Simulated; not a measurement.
# Ionisation of Al³⁺: one atom, several choices of functional

How much does the choice of functional matter for taking an electron from Al³⁺? Both Al³⁺ ([Ne]) and Al⁴⁺ ([He] 2s2 2p5) are run for each choice.

Method: scalar-relativistic Kohn-Sham, spin-polarised, spherical densities, finite nucleus; open shells are filled with parallel spins first. Code: a radial shooting solver on a logarithmic mesh, Libxc functionals.

2 further runs of the same task are left out: 1 that didn't finish, 1 set aside as unsound or not needed.

**1. The atom as given**

```
element       : aluminium (Z = 13)
charge        : +3
electrons     : 10
configuration : [Ne]
ion           : Al⁴⁺, [He] 2s2 2p5
choices       : AM05; B86b exchange with PBE correlation; Wu-Cohen GGA; BP86; XLYP; revPBE; exchange-only LDA; BLYP; exchange-only B88; SOGGA
```

The outer shells:

Al³⁺
```
[He] core
2s [↑↓]
2p [↑↓][↑↓][↑↓]
```

Al⁴⁺
```
[He] core
2s [↑↓]
2p [↑↓][↑↓][↑ ]
```

**2. AM05: Al³⁺**

The run's settings:

```text
Z 13
configuration [Ne]
relativity scalar-relativistic
functional am05,am05
spin polarised
nucleus finite rms 3.061 fm
c 137.035999084
```

**3. AM05: Al⁴⁺**

Changes since step 2:

```diff
@@ -1,3 +1,3 @@
 Z 13
-configuration [Ne]
+configuration [He] 2s2 2p5
 relativity scalar-relativistic
```

**4. B86b exchange with PBE correlation: Al³⁺**

The run's settings:

```text
Z 13
configuration [Ne]
relativity scalar-relativistic
functional b86_mgc,pbe
spin polarised
nucleus finite rms 3.061 fm
c 137.035999084
```

**5. B86b exchange with PBE correlation: Al⁴⁺**

Changes since step 4:

```diff
@@ -1,3 +1,3 @@
 Z 13
-configuration [Ne]
+configuration [He] 2s2 2p5
 relativity scalar-relativistic
```

**6. Wu-Cohen GGA: Al³⁺**

The run's settings:

```text
Z 13
configuration [Ne]
relativity scalar-relativistic
functional wc,pbe
spin polarised
nucleus finite rms 3.061 fm
c 137.035999084
```

**7. Wu-Cohen GGA: Al⁴⁺**

Changes since step 6:

```diff
@@ -1,3 +1,3 @@
 Z 13
-configuration [Ne]
+configuration [He] 2s2 2p5
 relativity scalar-relativistic
```

**8. BP86: Al³⁺**

The run's settings:

```text
Z 13
configuration [Ne]
relativity scalar-relativistic
functional b88,p86
spin polarised
nucleus finite rms 3.061 fm
c 137.035999084
```

**9. BP86: Al⁴⁺**

Changes since step 8:

```diff
@@ -1,3 +1,3 @@
 Z 13
-configuration [Ne]
+configuration [He] 2s2 2p5
 relativity scalar-relativistic
```

**10. XLYP: Al³⁺**

The run's settings:

```text
Z 13
configuration [Ne]
relativity scalar-relativistic
functional xlyp
spin polarised
nucleus finite rms 3.061 fm
c 137.035999084
```

**11. XLYP: Al⁴⁺**

Changes since step 10:

```diff
@@ -1,3 +1,3 @@
 Z 13
-configuration [Ne]
+configuration [He] 2s2 2p5
 relativity scalar-relativistic
```

**12. revPBE: Al³⁺**

The run's settings:

```text
Z 13
configuration [Ne]
relativity scalar-relativistic
functional pbe_r,pbe
spin polarised
nucleus finite rms 3.061 fm
c 137.035999084
```

**13. revPBE: Al⁴⁺**

Changes since step 12:

```diff
@@ -1,3 +1,3 @@
 Z 13
-configuration [Ne]
+configuration [He] 2s2 2p5
 relativity scalar-relativistic
```

**14. exchange-only LDA: Al³⁺**

The run's settings:

```text
Z 13
configuration [Ne]
relativity scalar-relativistic
functional lda,
spin polarised
nucleus finite rms 3.061 fm
c 137.035999084
```

**15. exchange-only LDA: Al⁴⁺**

Changes since step 14:

```diff
@@ -1,3 +1,3 @@
 Z 13
-configuration [Ne]
+configuration [He] 2s2 2p5
 relativity scalar-relativistic
```

**16. BLYP: Al³⁺**

The run's settings:

```text
Z 13
configuration [Ne]
relativity scalar-relativistic
functional b88,lyp
spin polarised
nucleus finite rms 3.061 fm
c 137.035999084
```

**17. BLYP: Al⁴⁺**

Changes since step 16:

```diff
@@ -1,3 +1,3 @@
 Z 13
-configuration [Ne]
+configuration [He] 2s2 2p5
 relativity scalar-relativistic
```

**18. exchange-only B88: Al³⁺**

The run's settings:

```text
Z 13
configuration [Ne]
relativity scalar-relativistic
functional b88,
spin polarised
nucleus finite rms 3.061 fm
c 137.035999084
```

**19. exchange-only B88: Al⁴⁺**

Changes since step 18:

```diff
@@ -1,3 +1,3 @@
 Z 13
-configuration [Ne]
+configuration [He] 2s2 2p5
 relativity scalar-relativistic
```

**20. SOGGA: Al³⁺**

The run's settings:

```text
Z 13
configuration [Ne]
relativity scalar-relativistic
functional sogga,pbe
spin polarised
nucleus finite rms 3.061 fm
c 137.035999084
```

**21. SOGGA: Al⁴⁺**

Changes since step 20:

```diff
@@ -1,3 +1,3 @@
 Z 13
-configuration [Ne]
+configuration [He] 2s2 2p5
 relativity scalar-relativistic
```

Q: Predict the outcome of this session. Wanted: for each run, functional; E(Al³⁺); Δ-SCF; −ε(HOMO); <r> HOMO; error.

As calculated:

| functional | E(Al³⁺) (hartree) | Δ-SCF (eV) | −ε(HOMO) (eV) | <r> HOMO (bohr) | error (eV) |
| --- | --- | --- | --- | --- | --- |
| AM05 | -239.92805 | 120.11 | 103.94 | 0.5975 | +0.12 |
| B86b exchange with PBE correlation | -240.83777 | 120.43 | 104.22 | 0.5972 | +0.44 |
| Wu-Cohen GGA | -240.52019 | 120.35 | 104.15 | 0.5969 | +0.36 |
| BP86 | -240.87785 | 120.47 | 104.24 | 0.5966 | +0.47 |
| XLYP | -240.95903 | 120.45 | 104.25 | 0.5975 | +0.46 |
| revPBE | -240.81448 | 120.27 | 104.07 | 0.5973 | +0.28 |
| exchange-only LDA | -238.94607 | 118.23 | 102.16 | 0.5990 | -1.76 |
| BLYP | -240.86762 | 120.38 | 104.18 | 0.5975 | +0.39 |
| exchange-only B88 | -240.44628 | 119.03 | 102.89 | 0.5977 | -0.96 |
| SOGGA | -240.16667 | 119.99 | 103.82 | 0.5976 | -0.01 |

The NIST Atomic Spectra Database lists 119.99 eV (measured). Nearest is SOGGA (-0.01 eV off), farthest exchange-only LDA (-1.76 eV). The ionisation energies span 2.24 eV, the total energies of Al³⁺ 54.8 eV: most of the change in the total cancels in the difference. Open shells are spherical and high-spin; term and fine-structure splittings are not resolved.

**Sources of the measured values.**

NIST Atomic Spectra Database reports: ionisation energy of Al³⁺ 119.992 eV.

Time and hardware: 20 timed runs behind this took 0.04 to 0.12 s of wall time each (median 0.06 s), on one thread (processor not recorded).
